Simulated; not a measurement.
# Bi2Se3: a test of stability by relaxation, part 3 of 3

This session takes Bi2Se3 and sets out to break the symmetry and see whether a relaxation comes back and disturb the structure and relax it again.

DFT PBEsol, scalar-relativistic, plane waves, PAW. The steps go on from the part before.

## Step 7: Breaking the symmetry

Atom 4 moved 0.06 Å. Displacements in the unstrained cell, with the mean shift removed:

```tsv
atom	ux (Å)	uy (Å)	uz (Å)
Bi1	-0.002	-0.003	0.011
Bi2	-0.002	-0.003	0.011
Se3	-0.002	-0.003	0.011
Se4	0.008	0.012	-0.046
Se5	-0.002	-0.003	0.011
```

## Step 8: The disturbed cell, one point

The input, input.yaml:

```yaml
crystal:
  lattice:
    - [2.0651704489, 1.1923267146, 9.5399067001]
    - [-2.0651704489, 1.1923267146, 9.5399067001]
    - [0.0, -2.3846534292, 9.5399067001]
  atoms:
    - { symbol: Bi, position: [0.399729258, 0.4007382403, 0.4015049856] }
    - { symbol: Bi, position: [0.5992124788, 0.6002214611, 0.6009882064] }
    - { symbol: Se, position: [-0.0005291316, 0.0004798507, 0.001246596] }
    - { symbol: Se, position: [0.2137556136, 0.2097196845, 0.2066527032] }
    - { symbol: Se, position: [0.7878317811, 0.7888407634, 0.7896075087] }
basis:
  ecutwfc: 420
kpoints:
  mp_grid: { grid: [12, 12, 12] }
hamiltonian:
  xc: pbesol
scf:
  occupations: { method: gaussian, width: 0.03 }
output:
  forces: true
  stress: true
  eigenvalues: true
```

Command:

```console
dft run input.yaml --threads 2 --pin off --max-ram 5120MiB --backend cpu --events-out ev --progress --plain --runs-dir out
```

Standard output, cut to the lines that bear on the results:

```text
Warning: RAYON_NUM_THREADS=2 ignored (pool sized by the plan → 2); use --threads N
[...]
Pseudopotentials: kind: paw
Pseudopotential: Bi, paw, valence charge 15, recommended cutoff 420 eV (normal), Bi.paw
Pseudopotential: Se, paw, valence charge 16, recommended cutoff 420 eV (normal), Se.paw
Functional definition: PBEsol
[...]
Crystal: 5 atoms, lattice volume = 140.944 Å³
[...]
  atom   2  Bi     0.02136620     0.03225982    -0.30205253
  atom   3  Se     0.01257345     0.01861286    -0.04442594
  atom   4  Se    -0.03566251    -0.05329363     0.34835653
  atom   5  Se     0.00700507     0.01024166    -0.01510214
[...]
--- Stress (GPa, compression-positive) ---
       -0.453208      -0.037179       0.083030
       -0.037179      -0.343081       0.124532
        0.083030       0.124532      -0.686102
  P = ⅓ Tr σ = -0.4941 GPa (-4.941 kbar)
--- Band table (eV; the first three rows and the last of 868) ---
[...]
```

Wall time 72 s (2 threads of AMD EPYC 9R45 (Zen 5), shared host); peak memory 3.4 GiB.

## Step 9: Relaxation of the disturbed structure

input.yaml, as its differences from that of step 8:

```diff
@@ -23 +23,5 @@
   eigenvalues: true
+relax:
+  adjacent_minimum: "off"
+  f_tol: 0.01
+  max_steps: 80
```

Command:

```console
dft run input.yaml --threads 2 --pin off --max-ram 5120MiB --backend cpu --events-out ev --progress --plain --runs-dir out
```

Standard output, cut to the lines that bear on the results:

```text
Warning: output.stress: scf.convergence.dr2_threshold = 1e-7 eV (the SCF's general default) is looser than the 5e-10 eV advised for a printed stress (1e-10 eV for each atom of the cell: 5). What an SCF threshold leaves in a stress goes as its square root, and in the free energy as the [...]
Warning: RAYON_NUM_THREADS=2 ignored (pool sized by the plan → 2); use --threads N
[...]
Pseudopotentials: kind: paw
Pseudopotential: Bi, paw, valence charge 15, recommended cutoff 420 eV (normal), Bi.paw
Pseudopotential: Se, paw, valence charge 16, recommended cutoff 420 eV (normal), Se.paw
[...]
--- Band table (eV; the first three rows and the last of 868) ---
[...]
--- Relaxed structure (5 steps of the walk, 4 accepted, 0 SCFs on fresh bases) ---
  F+E_penalty+E_count = -40758.51470570 eV   max|allowed force component| = 6.961e-4 eV/Å
  atoms:
    - { symbol: Bi, position: [0.4002361170474222, 0.4002242465708241, 0.4002537281607411] }
    - { symbol: Bi, position: [0.5997537604973855, 0.5997669001147544, 0.5997666735020567] }
    - { symbol: Se, position: [7.080583435219599e-6, 4.6819394537069e-6, -1.2858055968061357e-5] }
    - { symbol: Se, position: [0.21165764072228374, 0.21166595769289745, 0.2116540975621786] }
    - { symbol: Se, position: [0.7883454010494736, 0.7883382136820705, 0.7883383587309918] }
```

Wall time 6.7 min (2 threads of AMD EPYC 9R45 (Zen 5), shared host); peak memory 3.6 GiB.

Relaxation path:

| step | energy from step 1 (eV/cell) | largest force component (eV/Å) |
| --- | --- | --- |
| 1 | 0.0000 | 0.3483 |
| 2 | 0.0061 | 0.4245 |
| 3 | -0.0105 | 0.0210 |
| 4 | -0.0106 | 0.0111 |
| 5 | -0.0107 | 0.0007 |

Step 1 is the start. Step 2 was tried and not accepted.

## Step 10: Summary of results

What follows sums up all 3 parts. Changes of volume or cell count from the first structure of part 1.

| quantity | value |
| --- | --- |
| cost of the disturbance (test of stability by relaxation, step 3) | 1.3 meV/atom |
| end of the relaxation, from the reference (test of stability by relaxation, step 3) | -0.0 meV/atom |
| final space group (test of stability by relaxation, step 3) | R-3m (tolerance 0.05 Å; reference R-3m) |
| volume change (test of stability by relaxation, step 3) | -0.03 % |
| cost of the disturbance (test of stability by relaxation, step 7) | 2.1 meV/atom |
| end of the relaxation, from the reference (test of stability by relaxation, step 7) | -0.0 meV/atom |
| final space group (test of stability by relaxation, step 7) | R-3m (tolerance 0.05 Å; reference R-3m) |
| step 5, run with ecutrho_ratio 4, mp_grid.grid [4, 4, 4], occupations.method methfessel_paxton, occupations.width 0.15 (against step 4) | -3.6 meV/atom |

What this shows: Test of stability by relaxation, step 7: it comes back to the reference (within 1.5 meV/atom), so the structure resists this disturbance. Spin-orbit coupling is left out, which matters for the bands of Bi.
